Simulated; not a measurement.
# Al3Ni2: sliding across a plane

Aim: for Al3Ni2, slide the crystal rigidly across a (1 0 0) plane.

Method: DFT PBE, scalar-relativistic, plane waves, PAW.

3 further runs of the same task are left out: 1 that didn't finish, 2 set aside as unsound or not needed.

**1. The structure to begin with**

It takes space group P-3m1 (No. 164, trigonal). The conventional cell has a = 4.043 Å, b = 4.043 Å, c = 4.905 Å, α = 90.00°, β = 90.00°, γ = 120.00°. Al (site symmetry -3m) is surrounded by 6 Ni at 2.44 Å. Around Al (site symmetry 3m) lie 5 Ni at 2.45 to 2.54 Å and 3 Al at 2.75 Å. Ni (site symmetry 3m) is surrounded by 8 Al at 2.44 to 2.54 Å and 3 Ni at 2.74 Å.

Coordinates:

```
Al Ni
1.0
     2.02137   -3.50112    0.00000
     0.00000    0.00000   -4.90537
     8.08548    7.00223    0.00000
Al Ni
9 6
Direct
  0.66667 0.00000 0.33333
  0.33333 0.00000 0.66667
  0.00000 0.00000 0.00000
  0.55556 0.35238 0.11111
  0.22222 0.35238 0.44444
  0.88889 0.35238 0.77778
  0.11111 0.64762 0.22222
  0.77778 0.64762 0.55556
  0.44444 0.64762 0.88889
  0.55556 0.85342 0.11111
  0.22222 0.85342 0.44444
  0.88889 0.85342 0.77778
  0.11111 0.14658 0.22222
  0.77778 0.14658 0.55556
  0.44444 0.14658 0.88889
```

It goes back to an entry of the Materials Project, which need not be the stable form.

It is built from the cell relaxed beforehand with the same method (13.89 Å³/atom).

**2. Zero of the scan**

input.yaml reads:

```yaml
crystal:
  lattice:
    - [2.0213710484, -3.5011173567, 0.0]
    - [0.0, 0.0, -4.9053659151]
    - [8.0854841935, 7.0022347135, 0.0]
  atoms:
    - { symbol: Al, position: [0.6666666667, 0.0, 0.3333333333] }
    - { symbol: Al, position: [0.3333333333, 0.0, 0.6666666667] }
    - { symbol: Al, position: [0.0, 0.0, 0.0] }
    - { symbol: Al, position: [0.5555555556, 0.3523838984, 0.1111111111] }
    - { symbol: Al, position: [0.2222222222, 0.3523838984, 0.4444444444] }
    - { symbol: Al, position: [0.8888888889, 0.3523838984, 0.7777777778] }
    - { symbol: Al, position: [0.1111111111, 0.6476161016, 0.2222222222] }
    - { symbol: Al, position: [0.7777777778, 0.6476161016, 0.5555555556] }
    - { symbol: Al, position: [0.4444444444, 0.6476161016, 0.8888888889] }
    - { symbol: Ni, position: [0.5555555556, 0.853415512, 0.1111111111] }
    - { symbol: Ni, position: [0.2222222222, 0.853415512, 0.4444444444] }
    - { symbol: Ni, position: [0.8888888889, 0.853415512, 0.7777777778] }
    - { symbol: Ni, position: [0.1111111111, 0.146584488, 0.2222222222] }
    - { symbol: Ni, position: [0.7777777778, 0.146584488, 0.5555555556] }
    - { symbol: Ni, position: [0.4444444444, 0.146584488, 0.8888888889] }
basis:
  ecutwfc: 420
kpoints:
  mp_grid: { grid: [12, 10, 5] }
hamiltonian:
  xc: pbe
scf:
  occupations: { method: gaussian, width: 0.15 }
output:
  forces: true
  stress: true
  eigenvalues: true
```

Started as:

```sh
$ dft run input.yaml --threads 2 --pin off --max-ram 5120MiB --backend cpu --events-out ev --progress --plain --runs-dir out
```

The program printed, shortened:

```text
Warning: crystal.symmetry: narrowed to the stabiliser of the k-point mesh — unitary ops 12 → 6; excluded 6 operations that carry a point of the 12×10×5 mesh (shift [0, 0, 0]) off the mesh (the run samples exactly the mesh kpoints.mp_grid names, as under crystal.symmetry.detect: false, and [...]
Warning: RAYON_NUM_THREADS=2 ignored (pool sized by the plan → 2); use --threads N
[...]
Pseudopotentials: kind: paw
Pseudopotential: Al, paw, valence charge 3, recommended cutoff 420 eV (normal), Al.paw
Pseudopotential: Ni, paw, valence charge 18, recommended cutoff 420 eV (normal), Ni.paw
Functional definition: PBE
[...]
Crystal: 15 atoms, lattice volume = 208.293 Å³
Basis set: ecut = 420 eV, 4081 PW (Γ), exchange–correlation on 60×72×144 points (8 copies of the dense FFT grid, shifted against one another)
Bands: 83, of which v1, the nominal top of the filled ones, is band 68 counted from 1 (67 counted from 0)
Symmetry: 6 space group operations
k-points: 302 of 600
[...]
SCF iter   1: F=—  HF=-39885.049138 eV  |F-HF|=—  |Δ(HF+E_count)|=         —  Δρ=2.20e-3  dr2=6.96e-3  ethr=1.77e-3  ⟨swp⟩=9.2  Hψ=114668  notcnv=0  defer=53
[...]
SCF iter   7: F=-39885.050688 eV  HF=-39885.050688 eV  |F-HF|=4.08e-8  |Δ(HF+E_count)|=   5.75e-8  Δρ=5.15e-6  dr2=6.05e-8  ethr=7.41e-11  ⟨swp⟩=9.5  Hψ=117065  notcnv=0
[...]
SCF converged after 7 iterations
Free energy (F): -39885.050688 eV
[...]
E sigma→0 (E₀):  -39885.026813 eV
Entropy (-TS):   -0.047751 eV (-3.183 meV/atom)
Fermi energy:    10.987375 eV
[...]
--- Forces (eV/Å), atoms counted from 1 ---
  atom   1  Al    -0.00000000    -0.00000000     0.00000000
  atom   2  Al     0.00000000     0.00000000     0.00000000
  atom   3  Al     0.00000000     0.00000000     0.00000000
  atom   4  Al     0.00050759    -0.00078400    -0.00918077
  atom   5  Al     0.00050759    -0.00078400    -0.00918077
  atom   6  Al     0.00050759    -0.00078400    -0.00918077
  atom   7  Al    -0.00050759     0.00078400     0.00918077
  atom   8  Al    -0.00050759     0.00078400     0.00918077
[...]
--- Stress (GPa, compression-positive) ---
        0.044824       0.007002       0.002839
        0.007002       0.045120       0.009939
        0.002839       0.009939       0.044050
  P = ⅓ Tr σ = 0.0447 GPa (0.447 kbar)
--- Band table (eV; the first three rows and the last of 302) ---
[...]
```

Wall time 2.3 min (2 threads of Arm Neoverse V1, shared host); peak memory 3 GiB.

The cell is repeated 3 times, 15 atoms in all. Reference values: F = -39885.0507 eV; pressure 0.04 GPa; largest force 0.009 eV/Å; gap on the mesh none (metal).

**3. Next: sliding across a plane**

The cut lies on the cell's a–b face, a (1 0 0) plane of area 19.83 Å², between layers 1.17 Å apart (Al below, Al, Ni above); the cell is 10.5 Å thick. Vector c is tilted by f times 1·a − 1·b (length 6.357 Å) with the atoms' Cartesian places fixed: one unrelaxed fault per cell.

**4. Point f = 0.167**

input.yaml reads:

```yaml
crystal:
  lattice:
    - [2.0213710484, -3.5011173567, 0.0]
    - [0.0, 0.0, -4.9053659151]
    - [8.4224467473, 6.4185984502, 0.817724498]
  atoms:
    - { symbol: Al, position: [0.620360185, 0.0463064817, 0.2777833333] }
    - { symbol: Al, position: [0.231460185, 0.1018731483, 0.6111166667] }
    - { symbol: Al, position: [-0.157439815, 0.157439815, 0.94445] }
    - { symbol: Al, position: [0.5462935183, 0.3616459356, 0.0555611111] }
    - { symbol: Al, position: [0.1573935183, 0.4172126023, 0.3888944444] }
    - { symbol: Al, position: [0.7684935183, 0.472779269, 0.7222277778] }
    - { symbol: Al, position: [0.0833268517, 0.675400361, 0.1666722222] }
    - { symbol: Al, position: [0.6944268517, 0.7309670277, 0.5000055556] }
    - { symbol: Al, position: [0.3055268517, 0.7865336944, 0.8333388889] }
    - { symbol: Ni, position: [0.5462935183, 0.8626775492, 0.0555611111] }
    - { symbol: Ni, position: [0.1573935183, 0.9182442159, 0.3888944444] }
    - { symbol: Ni, position: [0.7684935183, 0.9738108826, 0.7222277778] }
    - { symbol: Ni, position: [0.0833268517, 0.1743687474, 0.1666722222] }
    - { symbol: Ni, position: [0.6944268517, 0.2299354141, 0.5000055556] }
    - { symbol: Ni, position: [0.3055268517, 0.2855020808, 0.8333388889] }
basis:
  ecutwfc: 420
kpoints:
  mp_grid: { grid: [12, 10, 5] }
hamiltonian:
  xc: pbe
scf:
  occupations: { method: gaussian, width: 0.15 }
output:
  forces: true
  stress: true
  eigenvalues: true
```

Started as:

```sh
$ dft run input.yaml --threads 2 --pin off --max-ram 5120MiB --backend cpu --events-out ev --progress --plain --runs-dir out
```

The program printed, shortened:

```text
Warning: RAYON_NUM_THREADS=2 ignored (pool sized by the plan → 2); use --threads N
[...]
[... 4 set-up lines as earlier in the session ...]
[...]
Crystal: 15 atoms, lattice volume = 208.293 Å³
Basis set: ecut = 420 eV, 4085 PW (Γ), exchange–correlation on 60×72×144 points (8 copies of the dense FFT grid, shifted against one another)
Bands: 83, of which v1, the nominal top of the filled ones, is band 68 counted from 1 (67 counted from 0)
Symmetry: 1 space group operations
Space group: P1 (ITA 1), of the structure as read, at distance tolerance 5.9e-5 Å
k-points: 302 of 600 (time reversal used)
[...]
SCF converged after 9 iterations
Free energy (F): -39881.833535 eV
[...]
E sigma→0 (E₀):  -39881.805513 eV
Entropy (-TS):   -0.056044 eV (-3.736 meV/atom)
Fermi energy:    10.997070 eV
[...]
--- Forces (eV/Å), atoms counted from 1 ---
  atom   1  Al     0.01223166     0.08867009    -0.02206591
  atom   2  Al    -0.04351093    -0.06017310     0.01178519
  atom   3  Al    -1.09696682    -7.52098116     3.39794643
  atom   4  Al     1.37908716     7.29740573    -3.80870011
  atom   5  Al     0.01936448    -0.00353799     0.00392391
  atom   6  Al     0.02389399    -0.07757531     0.02059597
  atom   7  Al    -0.19321903    -0.09663728    -0.16262369
  atom   8  Al    -0.03588017     0.00788427     0.00723242
[...]
--- Stress (GPa, compression-positive) ---
       -0.823129       3.015481      -2.710725
        3.015481      11.213752      -5.098678
       -2.710725      -5.098678       1.991550
  P = ⅓ Tr σ = 4.1274 GPa (41.274 kbar)
--- Band table (eV; the first three rows and the last of 302) ---
[...]
```

Wall time 4.9 min (2 threads of Arm Neoverse V1, shared host); peak memory 3.1 GiB.

**5. f = 0.333**

input.yaml reads:

```yaml
crystal:
  lattice:
    - [2.0213710484, -3.5011173567, 0.0]
    - [0.0, 0.0, -4.9053659151]
    - [8.7592071639, 5.8353122985, 1.6349584595]
  atoms:
    - { symbol: Al, position: [0.5740814817, 0.092585185, 0.2777833333] }
    - { symbol: Al, position: [0.1296481483, 0.203685185, 0.6111166667] }
    - { symbol: Al, position: [-0.314785185, 0.314785185, 0.94445] }
    - { symbol: Al, position: [0.5370370372, 0.3709024167, 0.0555611111] }
    - { symbol: Al, position: [0.0926037039, 0.4820024167, 0.3888944444] }
    - { symbol: Al, position: [0.6481703706, 0.5931024167, 0.7222277778] }
    - { symbol: Al, position: [0.0555592594, 0.7031679533, 0.1666722222] }
    - { symbol: Al, position: [0.6111259261, 0.8142679533, 0.5000055556] }
    - { symbol: Al, position: [0.1666925928, 0.9253679533, 0.8333388889] }
    - { symbol: Ni, position: [0.5370370372, 0.8719340303, 0.0555611111] }
    - { symbol: Ni, position: [0.0926037039, 0.9830340303, 0.3888944444] }
    - { symbol: Ni, position: [0.6481703706, 1.0941340303, 0.7222277778] }
    - { symbol: Ni, position: [0.0555592594, 0.2021363397, 0.1666722222] }
    - { symbol: Ni, position: [0.6111259261, 0.3132363397, 0.5000055556] }
    - { symbol: Ni, position: [0.1666925928, 0.4243363397, 0.8333388889] }
basis:
  ecutwfc: 420
kpoints:
  mp_grid: { grid: [12, 10, 5] }
hamiltonian:
  xc: pbe
scf:
  occupations: { method: gaussian, width: 0.15 }
output:
  forces: true
  stress: true
  eigenvalues: true
```

Started as:

```sh
$ dft run input.yaml --threads 2 --pin off --max-ram 5120MiB --backend cpu --events-out ev --progress --plain --runs-dir out
```

The program printed, shortened:

```text
Warning: RAYON_NUM_THREADS=2 ignored (pool sized by the plan → 2); use --threads N
[...]
[... 4 set-up lines as earlier in the session ...]
[...]
Crystal: 15 atoms, lattice volume = 208.293 Å³
Basis set: ecut = 420 eV, 4073 PW (Γ), exchange–correlation on 60×72×144 points (8 copies of the dense FFT grid, shifted against one another)
Bands: 83, of which v1, the nominal top of the filled ones, is band 68 counted from 1 (67 counted from 0)
[... 2 set-up lines as earlier in the session ...]
k-points: 302 of 600 (time reversal used)
[...]
SCF converged after 11 iterations
Free energy (F): -39866.100695 eV
[...]
E sigma→0 (E₀):  -39866.072605 eV
Entropy (-TS):   -0.056181 eV (-3.745 meV/atom)
Fermi energy:    10.991746 eV
[...]
--- Forces (eV/Å), atoms counted from 1 ---
  atom   1  Al    -0.09808867     0.04907862     0.03725494
  atom   2  Al     0.06993649    -0.01437110    -0.04651928
  atom   3  Al   -21.87662445   -39.64024523     3.15427117
  atom   4  Al    22.50849061    40.55659815    -2.91690977
  atom   5  Al    -0.04605464    -0.03811291     0.01558815
  atom   6  Al     0.02347237    -0.08456465    -0.06364748
  atom   7  Al    -0.16752146    -0.11708850    -0.12384524
  atom   8  Al    -0.01182177     0.02215055     0.00903216
[...]
--- Stress (GPa, compression-positive) ---
        6.169660      21.189807      -0.890492
       21.189799      36.648505      -2.847770
       -0.890497      -2.847775      -3.094955
  P = ⅓ Tr σ = 13.2411 GPa (132.411 kbar)
--- Band table (eV; the first three rows and the last of 302) ---
[...]
```

It took 5.8 min on 2 threads of Arm Neoverse V1, shared host; peak memory 3.1 GiB.

**6. At f = 0.500**

input.yaml reads:

```yaml
crystal:
  lattice:
    - [2.0213710484, -3.5011173567, 0.0]
    - [0.0, 0.0, -4.9053659151]
    - [9.0961697177, 5.2516760352, 2.4526829576]
  atoms:
    - { symbol: Al, position: [0.527775, 0.1388916667, 0.2777833333] }
    - { symbol: Al, position: [0.027775, 0.3055583333, 0.6111166667] }
    - { symbol: Al, position: [-0.472225, 0.472225, 0.94445] }
    - { symbol: Al, position: [0.527775, 0.380164454, 0.0555611111] }
    - { symbol: Al, position: [0.027775, 0.5468311206, 0.3888944444] }
    - { symbol: Al, position: [0.527775, 0.7134977873, 0.7222277778] }
    - { symbol: Al, position: [0.027775, 0.7309522127, 0.1666722222] }
    - { symbol: Al, position: [0.527775, 0.8976188794, 0.5000055556] }
    - { symbol: Al, position: [0.027775, 1.064285546, 0.8333388889] }
    - { symbol: Ni, position: [0.527775, 0.8811960676, 0.0555611111] }
    - { symbol: Ni, position: [0.027775, 1.0478627342, 0.3888944444] }
    - { symbol: Ni, position: [0.527775, 1.2145294009, 0.7222277778] }
    - { symbol: Ni, position: [0.027775, 0.2299205991, 0.1666722222] }
    - { symbol: Ni, position: [0.527775, 0.3965872658, 0.5000055556] }
    - { symbol: Ni, position: [0.027775, 0.5632539324, 0.8333388889] }
basis:
  ecutwfc: 420
kpoints:
  mp_grid: { grid: [12, 10, 5] }
hamiltonian:
  xc: pbe
scf:
  occupations: { method: gaussian, width: 0.15 }
output:
  forces: true
  stress: true
  eigenvalues: true
```

Started as:

```sh
$ dft run input.yaml --threads 2 --pin off --max-ram 5120MiB --backend cpu --events-out ev --progress --plain --runs-dir out
```

The program printed, shortened:

```text
Warning: RAYON_NUM_THREADS=2 ignored (pool sized by the plan → 2); use --threads N
[...]
[... 4 set-up lines as earlier in the session ...]
[...]
Crystal: 15 atoms, lattice volume = 208.293 Å³
Basis set: ecut = 420 eV, 4099 PW (Γ), exchange–correlation on 60×72×150 points (8 copies of the dense FFT grid, shifted against one another)
Bands: 83, of which v1, the nominal top of the filled ones, is band 68 counted from 1 (67 counted from 0)
Symmetry: 2 space group operations
Space group: Pm (ITA 6), of the structure as read, at distance tolerance 5.9e-5 Å
k-points: 182 of 600 (time reversal used)
[...]
SCF converged after 11 iterations
Free energy (F): -39866.151018 eV
[...]
E sigma→0 (E₀):  -39866.121939 eV
Entropy (-TS):   -0.058157 eV (-3.877 meV/atom)
Fermi energy:    11.008978 eV
[...]
--- Forces (eV/Å), atoms counted from 1 ---
  atom   1  Al     0.02829164     0.01633419    -0.13027004
  atom   2  Al     0.00743761     0.00429410    -0.07360870
  atom   3  Al   -33.57742808   -19.38593714   -20.92766543
  atom   4  Al    32.73028042    18.89683621    22.81148232
  atom   5  Al    -0.06814093    -0.03934118     0.01701270
  atom   6  Al     0.04987258     0.02879395    -0.02589756
  atom   7  Al    -0.29207641    -0.16863039    -0.11185005
  atom   8  Al     0.00508989     0.00293865     0.02717185
[...]
--- Stress (GPa, compression-positive) ---
       23.603144      14.947580      16.983587
       14.947580       6.343165       9.805478
       16.983586       9.805478      14.518171
  P = ⅓ Tr σ = 14.8215 GPa (148.215 kbar)
--- Band table (eV; the first three rows and the last of 182) ---
[...]
```

Wall time 3.4 min (2 threads of Arm Neoverse V1, shared host); peak memory 2.1 GiB.

**7. Results of the scan**

All points in order; energies are free energies above the reference cell:

```
    f  γ (mJ/m²)  shear traction (GPa)
0.000          0                   0.0
0.167       2599                  58.5
0.333      15310                 143.5
0.500      15269                -132.6
```

**8. What came out**

```
                      quantity                     value
  highest fault energy sampled  15310 mJ/m² at f = 0.333
largest shear traction sampled                 143.5 GPa
```

What this shows: Of the points run, the one at f = 0.333 is highest, 15310 mJ/m². Nothing is relaxed, so these energies are upper bounds; letting the layers move apart would lower them. The final runs have no spin polarisation, so no magnetic state was tried and one may lie lower. Where forces pass 15 eV/Å atoms stand far too close, the PAW spheres overlap strongly and those numbers are rough.
